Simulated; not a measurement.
# Ta4N5: Cl on a N site, part 2 of 4

Aim: put Cl on a N site into a supercell of Ta4N5, relax it, and see where its spin, its levels and any extra charge sit.

DFT PBE, scalar-relativistic, plane waves, PAW.

**4. The neutral defect**

Contents of input.yaml:

```yaml
crystal:
  lattice:
    - [3.43627, -3.43627, -6.412429]
    - [-3.436271, 3.436271, -6.412429]
    - [6.872541, 6.872541, -4.274953]
  atoms:
    - { symbol: Ta, position: [0.3245539743, 0.5213480693, 0.2349202513], spin: 0.2 }
    - { symbol: Ta, position: [0.3413050994, 0.5254546997, 0.6945591966] }
    - { symbol: Ta, position: [0.6729583503, 0.8458508411, 0.1981325419] }
    - { symbol: Ta, position: [0.6748323208, 0.86453651, 0.6977579982] }
    - { symbol: Ta, position: [0.0225689958, 0.196262071, 0.1920370256] }
    - { symbol: Ta, position: [0.0084396726, 0.1940167331, 0.6920642161] }
    - { symbol: Ta, position: [0.7031960633, 0.2307899374, 0.1034228262], spin: 0.2 }
    - { symbol: Ta, position: [0.6602465731, 0.2710671651, 0.5870903231] }
    - { symbol: Ta, position: [0.9959574792, 0.6061896007, 0.0870007453] }
    - { symbol: Ta, position: [1.0003674623, 0.6171751785, 0.58893633] }
    - { symbol: Ta, position: [0.3323689962, 0.9460740852, 0.0866893642] }
    - { symbol: Ta, position: [0.3325010277, 0.9403738189, 0.5871759488] }
    - { symbol: Ta, position: [0.6673100521, 0.0589331967, 0.4140414712] }
    - { symbol: Ta, position: [0.6674813588, 0.0533588906, 0.9144659201] }
    - { symbol: Ta, position: [-0.0001177942, 0.3824852041, 0.4116242433] }
    - { symbol: Ta, position: [0.0039492181, 0.3934046711, 0.9138716823] }
    - { symbol: Ta, position: [0.3394676543, 0.7283897793, 0.4143100412] }
    - { symbol: Ta, position: [0.2964238771, 0.7680634084, 0.8977676053], spin: 0.2 }
    - { symbol: Ta, position: [0.9919686663, 0.8053656659, 0.3086866449] }
    - { symbol: Ta, position: [0.9778196553, 0.8028831495, 0.8091470639] }
    - { symbol: Ta, position: [0.3250645938, 0.1349405429, 0.3030326264] }
    - { symbol: Ta, position: [0.3272602767, 0.1537268823, 0.8028229573] }
    - { symbol: Ta, position: [0.6584388818, 0.4740568318, 0.3067345376] }
    - { symbol: Ta, position: [0.6747122557, 0.477571847, 0.7659189286], spin: 0.2 }
    - { symbol: Cl, position: [0.5042643748, 0.5041393782, 0.0003580977], spin: 0.2 }
    - { symbol: "N", position: [0.4999642607, 0.4997727821, 0.5005077966] }
    - { symbol: "N", position: [0.8295974385, 0.831698618, 0.0029798432] }
    - { symbol: "N", position: [0.8290894286, 0.8349396064, 0.5029309963] }
    - { symbol: "N", position: [0.1699835582, 0.1674177913, -0.0020221728] }
    - { symbol: "N", position: [0.1706348955, 0.1642328548, 0.4980028976] }
    - { symbol: "N", position: [0.1725179586, 0.7515501239, 0.111887691] }
    - { symbol: "N", position: [0.1591711191, 0.7685134465, 0.6099685734] }
    - { symbol: "N", position: [0.5003336856, 0.0939906421, 0.1100019245] }
    - { symbol: "N", position: [0.4906164256, 0.0985671473, 0.6070359468] }
    - { symbol: "N", position: [0.8301057228, 0.4280868423, 0.1097434042] }
    - { symbol: "N", position: [0.8334718417, 0.4361919222, 0.5919865545] }
    - { symbol: "N", position: [0.5138991325, 0.292479402, 0.290627565] }
    - { symbol: "N", position: [0.5110363037, 0.2956535567, 0.7998547932] }
    - { symbol: "N", position: [0.8472710485, 0.6224196207, 0.300773003] }
    - { symbol: "N", position: [0.8354138452, 0.6236466825, 0.7992299931] }
    - { symbol: "N", position: [0.1749426452, 0.9556115293, 0.3011161115] }
    - { symbol: "N", position: [0.1600144367, 0.9776951323, 0.7952514918] }
    - { symbol: "N", position: [0.8398758022, 0.0218392785, 0.2059893144] }
    - { symbol: "N", position: [0.8250885189, 0.0436041245, 0.7001531913] }
    - { symbol: "N", position: [0.1655227462, 0.3757400754, 0.2006575315] }
    - { symbol: "N", position: [0.1527051274, 0.3769702139, 0.7000458719] }
    - { symbol: "N", position: [0.4881735272, 0.7041620391, 0.2021560916] }
    - { symbol: "N", position: [0.4859916989, 0.7069674089, 0.7103700818] }
    - { symbol: "N", position: [0.1667147205, 0.5630328224, 0.4089900157] }
    - { symbol: "N", position: [0.1704828437, 0.5704170032, 0.891887891] }
    - { symbol: "N", position: [0.5093058359, 0.9008405849, 0.3939236239] }
    - { symbol: "N", position: [0.4992687377, 0.9063467358, 0.8905604366] }
    - { symbol: "N", position: [0.8401538212, 0.2310670802, 0.3912893557] }
    - { symbol: "N", position: [0.8271243324, 0.2478865992, 0.8891493414] }
magnetization:
  spin_polarized: true
basis:
  ecutwfc: 420
  fft_grid_basis: typed
kpoints:
  mp_grid: { grid: [2, 2, 1] }
hamiltonian:
  xc: pbe
  pseudopotentials: { kind: paw }
scf:
  occupations: { method: gaussian, width: 0.05 }
output:
  forces: true
  stress: false
  eigenvalues: true
  bader: true
  write_density: true
  volumetric_format: npy
  populations: true
```

Command:

```console
> dft run input.yaml --threads 8 --pin off --max-ram 16384MiB --backend cpu --events-out ev --progress --plain --runs-dir out
```

The log of the run:

```text
Warning: RAYON_NUM_THREADS=8 ignored (pool sized by the plan → 8); use --threads N
[... 10 set-up lines as earlier in the session ...]
Crystal: 54 atoms, lattice volume = 605.741 Å³
Basis set: ecut = 420 eV, 11849 PW (Γ), exchange–correlation on 108×108×144 points (8 copies of the dense FFT grid, shifted against one another)
Bands: 287, of which v1, the nominal top of the filled ones, is band 232 counted from 1 (231 counted from 0)
[... 2 set-up lines as earlier in the session ...]
Magnetic group: BNS 1.1 (UNI 1), of the structure as read, at distance tolerance 8.5e-5 Å
k-points: 4
[... 7 set-up lines as earlier in the session ...]
Initial density: superposition of atomic densities (chi_scale 0.1, normalization cell, long waves kept (reshape's long-wave potential 0.18 eV rms))
Starting moments: Σ|m| = 1 μB on 5 of 54 sites
[... 2 set-up lines as earlier in the session ...]
SCF iter   1: F=—  HF=-250659.902056 eV  |F-HF|=—  |Δ(HF+E_count)|=         —  Δρ=4.00e-2 (↑4.00e-2 ↓3.88e-2)  dr2=6.74e1  dr2_m=2.90e-2  M=0.011 μB ∫|m|=0.170 μB  β_m=0.30  ethr=3.10e-3  ⟨swp⟩=6.5  Hψ=8524  notcnv=0  defer=144
Mixer restart at iter 1: flushing history
preconditioner: auto → Resta (q_TF=auto, 2.610 Å⁻¹)  ε∞=7.0  [insulator: Δε(μ)=0.136 eV  Ē_g=10.117 eV  σ=0.050 eV  W_gap=0.94  n_scr=190 (ndim 8)  ℏωp=24.9 eV  f_vac=0.000  D(μ)=1.95/eV (n_scr^D=2)  ε∞_Penn≈7.0]
spin=Collinear: Resta preconditioning applied to the charge; magnetization (m = ρ↑ − ρ↓) channel mixes plain (no charge-response kernel on spin).
SCF iter   2: F=—  HF=-250649.306456 eV  |F-HF|=—  |Δ(HF+E_count)|=    1.06e1  Δρ=2.31e-2 (↑2.31e-2 ↓2.23e-2)  dr2=2.28e1  dr2_m=1.53e-2  M=0.002 μB ∫|m|=0.131 μB  β_m=0.47  ethr=3.10e-3  ⟨swp⟩=3.0  Hψ=3678  notcnv=0  defer=368
[... 9 lines left out ...]
SCF iter  12: F=—  HF=-250644.485853 eV  |F-HF|=—  |Δ(HF+E_count)|=   2.26e-6  Δρ=6.33e-6 (↑6.33e-6 ↓6.31e-6)  dr2=1.68e-6  dr2_m=4.29e-11  M=-0.000 μB ∫|m|=0.000 μB  β_m=0.77  ethr=1.47e-9  ⟨swp⟩=2.0  Hψ=3384  notcnv=0  defer=370
SCF iter  13: F=—  HF=-250644.485853 eV  |F-HF|=—  |Δ(HF+E_count)|=   3.78e-7  Δρ=2.12e-6 (↑2.11e-6 ↓2.12e-6)  dr2=2.43e-7  dr2_m=4.38e-12  M=-0.000 μB ∫|m|=0.000 μB  β_m=0.77  ethr=3.63e-10  ⟨swp⟩=2.0  Hψ=3384  notcnv=0  defer=370
SCF iter  14: F=-250644.485853 eV  HF=-250644.485853 eV  |F-HF|=3.06e-8  |Δ(HF+E_count)|=   6.52e-8  Δρ=1.03e-6 (↑1.03e-6 ↓1.03e-6)  dr2=5.64e-8  dr2_m=1.24e-12  M=0.000 μB ∫|m|=0.000 μB  ethr=2.16e-11  ⟨swp⟩=14.1  Hψ=13125  notcnv=0
SCF 1 converged in 14 iterations: F = -250644.485853 eV  dr2 = 5.64e-8
WARN: the starting moments were not kept: the SCF closed with an absolute magnetisation of 4.0e-6 μB, where they sum to 1 μB in size (5 sites). That is at most 0.1 of that sum. Measured as dr2_m measures the in/out step, that magnetisation stands 2.3e-13 eV from none, at or under the dr2_threshold of 1.0e-7 eV: it is no larger than a step whose dr2_m would equal this threshold. The system may hold no moment; this SCF shows only that its start led to no more than that. To try another start: raise the starting moments (crystal.atoms[].spin, magnetization.per_species, magnetization.initial_magnetization, or on a non-collinear deck that types none of these the spinor_matrix: blocks that start its atoms; where the total moment is fixed, keep their sum and leave initial_magnetization as it is; typed ones take the place of any that the run laid by itself, positive ones on a crystal's lanthanoids without a Hubbard term where scf.initial_density.shell_occupations: [] is typed) or, if the notice of its spin-set hold's release reads "site moments contracting" or "site moments show no strong build", lengthen the hold (scf.mixing.spin_hold: { on: { confirm: 4 } }). Each may lead to a state that holds a moment. A second SCF, from the converged charge density, with the starting moments and any scf.initial_density.shell_occupations laid on it anew, would have followed, and was not run: the deck does not ask for one (magnetization.retry_lost_moments is false, the default). To let it run, set magnetization.retry_lost_moments: true and run the deck again, where that key's refused combinations let it; where memory then withholds it, that run's warning says so.
SCF converged after 14 iterations
Magnetization: 0.0000 μB (232.0000 up, 232.0000 down)
Absolute magnetization: 0.0000 μB (∫|ρ↑−ρ↓|, with the PAW one-centre terms)
Spin contamination: 0.0000 ħ² per cell (⟨S²⟩ above its minimum at these occupations)
Per-site moments (μB) at R_I (Å): [(1.1150879797048999e-7, 0.8043666086572389), (-6.571512657758738e-9, 0.8613411385150382), (-2.5281504314363427e-9, 0.8546600916018323), (3.80613450529985e-8, 0.8637915018850849), (-2.0022543660160932e-8, 0.8549684773518326), (-1.6631658750147317e-8, 0.845659723141025), (1.2781077709603227e-7, 0.8057525636968009), (-1.907038022350124e-9, 0.8540065667241306), (-1.3474169574571154e-8, 0.8547576030714545), (-9.842114355241986e-9, 0.8463164384946813), (-2.6324584758368677e-8, 0.8474643927837363), (-1.9804839777769107e-8, 0.851899162669148), (-2.055523366326078e-8, 0.8515190390487192), (-2.574204935530897e-8, 0.8472191746584165), (-1.093357114907638e-8, 0.8473355068586419), (-9.593787737847275e-9, 0.8551940647500463), (-4.984538458805677e-9, 0.8536068445680777), (1.3100199794729072e-7, 0.8063952344967111), (-1.2730228137773127e-8, 0.8458749093901651), (-2.2371909957675373e-8, 0.8547062003301148), (3.800328593953513e-8, 0.8641825878306457), (2.709363501685553e-9, 0.8549258832139841), (-9.516961890850929e-9, 0.8602035498035954), (1.0893614870995259e-7, 0.8045121208119561), (4.27081131766581e-8, 1.020021145628348), (-6.273686175337053e-8, 0.8536068445680777), (-3.954023308339848e-8, 0.8472191746584165), (-7.765049513017498e-8, 0.8515190390487192), (-4.606346292533182e-8, 0.8474643927837363), (-7.735899813900886e-8, 0.851899162669148), (-3.6334837523144573e-8, 0.8850506855440403), (-2.093348644880383e-8, 0.8617195175501771), (-2.930789065031928e-8, 0.882539557643602), (-1.1282439117834253e-8, 0.8734922951895778), (-3.810468225907616e-8, 0.8748099139175758), (-2.1451035533835338e-8, 0.8045121208119561), (-3.963338190255776e-8, 0.8676113970874924), (-1.8837304787697118e-8, 0.8604727523191164), (-4.8700604311481556e-8, 0.8845148887771354), (-4.680862363366333e-8, 0.8723124871450668), (-5.2167103386528255e-8, 0.8710634118876985), (-2.2468048379697635e-8, 0.8063952344967111), (-2.4652078030438542e-8, 0.8057525636968009), (-5.1982567233815154e-8, 0.8716928190571368), (-5.0857313328097227e-8, 0.8718419727802609), (-4.439883161465205e-8, 0.8836025407938353), (-1.781472421490992e-8, 0.8609660603608353), (-3.981340693300157e-8, 0.8672893452107493), (-2.4987482800392913e-8, 0.8043666086572389), (-4.141199177941827e-8, 0.8746616123203138), (-1.153448048360176e-8, 0.8732969826878764), (-2.8784351460605546e-8, 0.8822166607049396), (-2.4558201632724455e-8, 0.862902373035717), (-3.180281123089798e-8, 0.885366261548641)]
Free energy (F): -250644.485853 eV
Harris-Foulkes:  -250644.485853 eV  (|F-HF|=3.06e-8)
Internal energy: -250644.482887 eV  (E = F + TS)
E sigma→0 (E₀):  -250644.484370 eV
Entropy (-TS):   -0.002966 eV (-0.055 meV/atom)
Fermi energy:    18.461528 eV
--- Per-component energies (eV) ---
  E_band       = -2022.728457
  E_kinetic    = 12822.986064
  E_local      = -19713.567689  (includes V_loc(G=0)·N_el)
  E_nonlocal   = 1705.510001
  E_hartree    = 6863.456972
  E_xc         = -7128.430818
  E_vxc        = -7282.887562  (∫ρ·V_xc dr)
  E_paw        = -205882.586782  (= ΣΔE_a)
  E_vpaw       = -3281.687107  (= ΣTr[D̂ρ^β])
  E_aug_tail   = 0.006686  (compensation charges beyond the density's cutoff)
  E_ewald      = -39311.857321
  E_smearing   = -0.002966  (= −TS)
  E_closure    = 0.000000  (closes the sum)
  Σ components = -250644.485853   (vs F -250644.485853, Δ=0.00e0)
--- Forces (eV/Å), atoms counted from 1 ---
  atom   1  Ta    -0.01508973     0.00529683     0.00330838
  atom   2  Ta    -0.00160136     0.00693517     0.00460847
  atom   3  Ta     0.00433140     0.01158265    -0.00251117
  atom   4  Ta    -0.00143015    -0.00367567    -0.00407521
  atom   5  Ta     0.01070964    -0.00186445    -0.00708089
  atom   6  Ta     0.00311737    -0.00929172     0.00271393
  atom   7  Ta    -0.01201254    -0.00219843    -0.00332278
  atom   8  Ta     0.00805587     0.00137154     0.00359202
  atom   9  Ta     0.01191793     0.00676006     0.00486244
  atom  10  Ta     0.00778591     0.01044558     0.00639214
  atom  11  Ta     0.00139047     0.01148652    -0.01621018
  atom  12  Ta     0.00359310    -0.00240061    -0.00270290
  atom  13  Ta    -0.00854353     0.00609043     0.00330021
  atom  14  Ta    -0.01056629    -0.00689952     0.00633787
  atom  15  Ta    -0.00075139    -0.01439557     0.00540211
  atom  16  Ta    -0.00494071    -0.01023216    -0.00356828
  atom  17  Ta    -0.00816045     0.00229023    -0.00395507
  atom  18  Ta    -0.00834449     0.00452643    -0.00852882
  atom  19  Ta     0.00287112     0.01944094     0.00134603
  atom  20  Ta    -0.01218396    -0.00941737    -0.00000024
  atom  21  Ta     0.00009688     0.00548879     0.00195699
  atom  22  Ta    -0.01409867     0.00639546     0.00353014
  atom  23  Ta     0.00174481    -0.01615171    -0.00334444
  atom  24  Ta     0.02033147    -0.00739749    -0.01829294
  atom  25  Cl     0.00158648    -0.00330904     0.01650439
  atom  26  N      0.00324062     0.00487155     0.00207630
  atom  27  N     -0.00007268     0.00124967    -0.00375120
  atom  28  N      0.01124499    -0.00092922    -0.00255175
  atom  29  N     -0.00226641     0.00407912     0.00103117
  atom  30  N     -0.00951422    -0.00062359    -0.00166402
  atom  31  N      0.00295471    -0.00680646    -0.00302723
  atom  32  N      0.00052971    -0.00677672    -0.00186057
  atom  33  N      0.00172457     0.00206750    -0.00082683
  atom  34  N      0.00541292     0.00193181    -0.00241396
  atom  35  N     -0.00294471    -0.00563124     0.00824024
  atom  36  N      0.00468229    -0.00513357     0.00036279
  atom  37  N      0.01079454     0.00591911     0.00348369
  atom  38  N     -0.00718795    -0.00385190     0.01047322
  atom  39  N     -0.00353604    -0.00512603    -0.00456678
  atom  40  N      0.00001285     0.00492630    -0.00472086
  atom  41  N     -0.00539062    -0.00604347     0.00104223
  atom  42  N      0.00086664    -0.00061988    -0.00111782
  atom  43  N     -0.00020318    -0.00806955     0.00227282
  atom  44  N      0.00204188     0.00515413    -0.00242240
  atom  45  N      0.00947489     0.00437129     0.00675289
  atom  46  N      0.00485993     0.00695605     0.00115495
  atom  47  N      0.00479149    -0.00420596    -0.00258068
  atom  48  N     -0.00967840    -0.00735148     0.00157633
  atom  49  N     -0.00674777     0.00473465     0.00241433
  atom  50  N      0.00086623     0.00176520     0.00017850
  atom  51  N     -0.00237350     0.00297605     0.00069361
  atom  52  N      0.00875586    -0.00293753     0.00313361
  atom  53  N      0.00410949     0.00108225    -0.00334733
  atom  54  N     -0.00622710     0.00119585    -0.00027879
  max |Σ_I F_I| component: 5.08e-5 eV/Å
--- Band table (eV; the first three rows and the last of 8) ---
[... 4 lines left out ...]
--- Löwdin populations: 54 sites ---
  site symbol       q [e]    m [muB]
     0     Ta     12.0489     0.0000
     1     Ta     12.0601    -0.0000
     2     Ta     12.0618     0.0000
     3     Ta     12.0366     0.0000
     4     Ta     12.0818    -0.0000
     5     Ta     12.0106    -0.0000
     6     Ta     12.0860     0.0000
     7     Ta     12.0897     0.0000
     8     Ta     12.0569    -0.0000
     9     Ta     12.0389    -0.0000
    10     Ta     12.0372    -0.0000
    11     Ta     12.0528    -0.0000
    12     Ta     12.0499    -0.0000
    13     Ta     12.0345    -0.0000
    14     Ta     12.0420    -0.0000
    15     Ta     12.0575    -0.0000
    16     Ta     12.0876    -0.0000
    17     Ta     12.0868     0.0000
    18     Ta     12.0141    -0.0000
    19     Ta     12.0806    -0.0000
    20     Ta     12.0372     0.0000
    21     Ta     12.0621     0.0000
    22     Ta     12.0561    -0.0000
    23     Ta     12.0468     0.0000
    24     Cl      7.0923     0.0000
    25      N      5.6576    -0.0000
    26      N      5.6491    -0.0000
    27      N      5.6568    -0.0000
    28      N      5.6483    -0.0000
    29      N      5.6568    -0.0000
    30      N      5.7807    -0.0000
    31      N      5.7263    -0.0000
    32      N      5.7294    -0.0000
    33      N      5.7169    -0.0000
    34      N      5.7160    -0.0000
    35      N      5.6592    -0.0000
    36      N      5.7590    -0.0000
    37      N      5.7184    -0.0000
    38      N      5.7521    -0.0000
    39      N      5.7451    -0.0000
    40      N      5.7379    -0.0000
    41      N      5.6731    -0.0000
    42      N      5.6728    -0.0000
    43      N      5.7396    -0.0000
    44      N      5.7410    -0.0000
    45      N      5.7528    -0.0000
    46      N      5.7225    -0.0000
    47      N      5.7582    -0.0000
    48      N      5.6582    -0.0000
    49      N      5.7127    -0.0000
    50      N      5.7180    -0.0000
    51      N      5.7315    -0.0000
    52      N      5.7275    -0.0000
    53      N      5.7818    -0.0000
  spilling = 0.004078 (of n_electrons = 464.000000)
--- Bader charges: 54 sites ---
  site symbol  charge [e]  shift [e]    m [muB]
     0     Ta      2.1182     0.0023     0.0000
     1     Ta      2.0240     0.0001     0.0000
     2     Ta      2.0373     0.0004     0.0000
     3     Ta      2.0784     0.0004     0.0000
     4     Ta      1.9939     0.0001     0.0000
     5     Ta      2.1397     0.0010     0.0000
     6     Ta      2.0368     0.0016     0.0000
     7     Ta      1.9886     0.0002     0.0000
     8     Ta      2.0308     0.0003     0.0000
     9     Ta      2.1062     0.0014     0.0000
    10     Ta      2.0558     0.0003     0.0000
    11     Ta      2.0536     0.0005     0.0000
    12     Ta      2.0580     0.0006     0.0000
    13     Ta      2.0595     0.0003     0.0000
    14     Ta      2.1001     0.0013     0.0000
    15     Ta      2.0303     0.0003     0.0000
    16     Ta      1.9928     0.0002     0.0000
    17     Ta      2.0357     0.0016     0.0000
    18     Ta      2.1358     0.0010     0.0000
    19     Ta      1.9939     0.0001     0.0000
    20     Ta      2.0768     0.0004     0.0000
    21     Ta      2.0391     0.0004     0.0000
    22     Ta      2.0296     0.0001     0.0000
    23     Ta      2.1198     0.0023     0.0000
    24     Cl     -0.7188     0.0022     0.0000
    25      N     -1.6132     0.0023     0.0000
    26      N     -1.6204     0.0027     0.0000
    27      N     -1.5931     0.0022     0.0000
    28      N     -1.6188     0.0027     0.0000
    29      N     -1.5933     0.0022     0.0000
    30      N     -1.6868     0.0005     0.0000
    31      N     -1.6907     0.0002     0.0000
    32      N     -1.6955     0.0001     0.0000
    33      N     -1.7027     0.0004     0.0000
    34      N     -1.6904     0.0002     0.0000
    35      N     -1.6868     0.0020     0.0000
    36      N     -1.6956     0.0001     0.0000
    37      N     -1.6792     0.0002     0.0000
    38      N     -1.6937     0.0002     0.0000
    39      N     -1.6880     0.0001     0.0000
    40      N     -1.6975     0.0000     0.0000
    41      N     -1.6815     0.0017     0.0000
    42      N     -1.6820     0.0017     0.0000
    43      N     -1.6977     0.0001     0.0000
    44      N     -1.6874     0.0001     0.0000
    45      N     -1.6935     0.0002     0.0000
    46      N     -1.6800     0.0001     0.0000
    47      N     -1.6958     0.0001     0.0000
    48      N     -1.6874     0.0020     0.0000
    49      N     -1.6903     0.0003     0.0000
    50      N     -1.7021     0.0003     0.0000
    51      N     -1.6955     0.0000     0.0000
    52      N     -1.6908     0.0002     0.0000
    53      N     -1.6860     0.0006     0.0000
  estimated error of the sums over rays = 8.3e-4 e
```

Run time: 1.9 min. Hardware: 8 threads of Arm Neoverse V2, shared host; peak memory 5.2 GiB.

Density of the defect cell less that of the perfect one in a lattice plane of the grid's cell (edges 8.05 and 10.62 Å, at 0.504 of the third edge), which holds Ta and Cl and N.

Values in e/Å³, 12 rows by 10 columns:
```
 0.20 -0.01  0.02 -0.01 -0.01  0.12  0.07 -0.04 -0.02  0.01
 0.00  0.01 -0.01  0.00 -0.03 -0.14 -2.55 -1.65 -0.01 -0.03
-0.01  0.01  0.05  0.13 -0.18  0.02  1.14  1.15  0.29  0.01
-0.10  0.03  0.02  0.17 -0.16  0.01  0.10  0.50  0.01 -0.04
-0.33 -0.07  0.00  0.01 -0.01 -0.01  0.01  0.06  0.38 -0.01
-0.03  0.15  0.12  0.01 -0.01  0.00  0.00  0.01  0.11  0.12
-0.25  0.01  0.47  0.07  0.00 -0.02 -0.01  0.01  0.01 -0.06
-0.09 -0.04 -0.02  0.51  0.09  0.01 -0.14  0.21  0.02  0.05
-0.01  0.01  0.36  1.00  1.16  0.02 -0.25  0.05  0.03  0.01
 0.02 -0.03 -0.02 -1.79 -2.58 -0.13 -0.03 -0.01  0.00  0.02
 0.24  0.02 -0.02 -0.06 -0.02  0.26  0.03 -0.02 -0.07 -0.01
 0.04  0.02  0.00 -0.01  0.17 -3.82  0.45  0.00 -0.01  0.01
```
Columns run along the first of these edges and rows up along the second, over one cell in 10 and 12 even steps from the bottom left corner. Atoms in the plane (fractional): Ta at (0.32, 0.23), Cl at (0.50, 0.00), N at (0.50, 0.50).

(Part 2 of 4 ends here.)
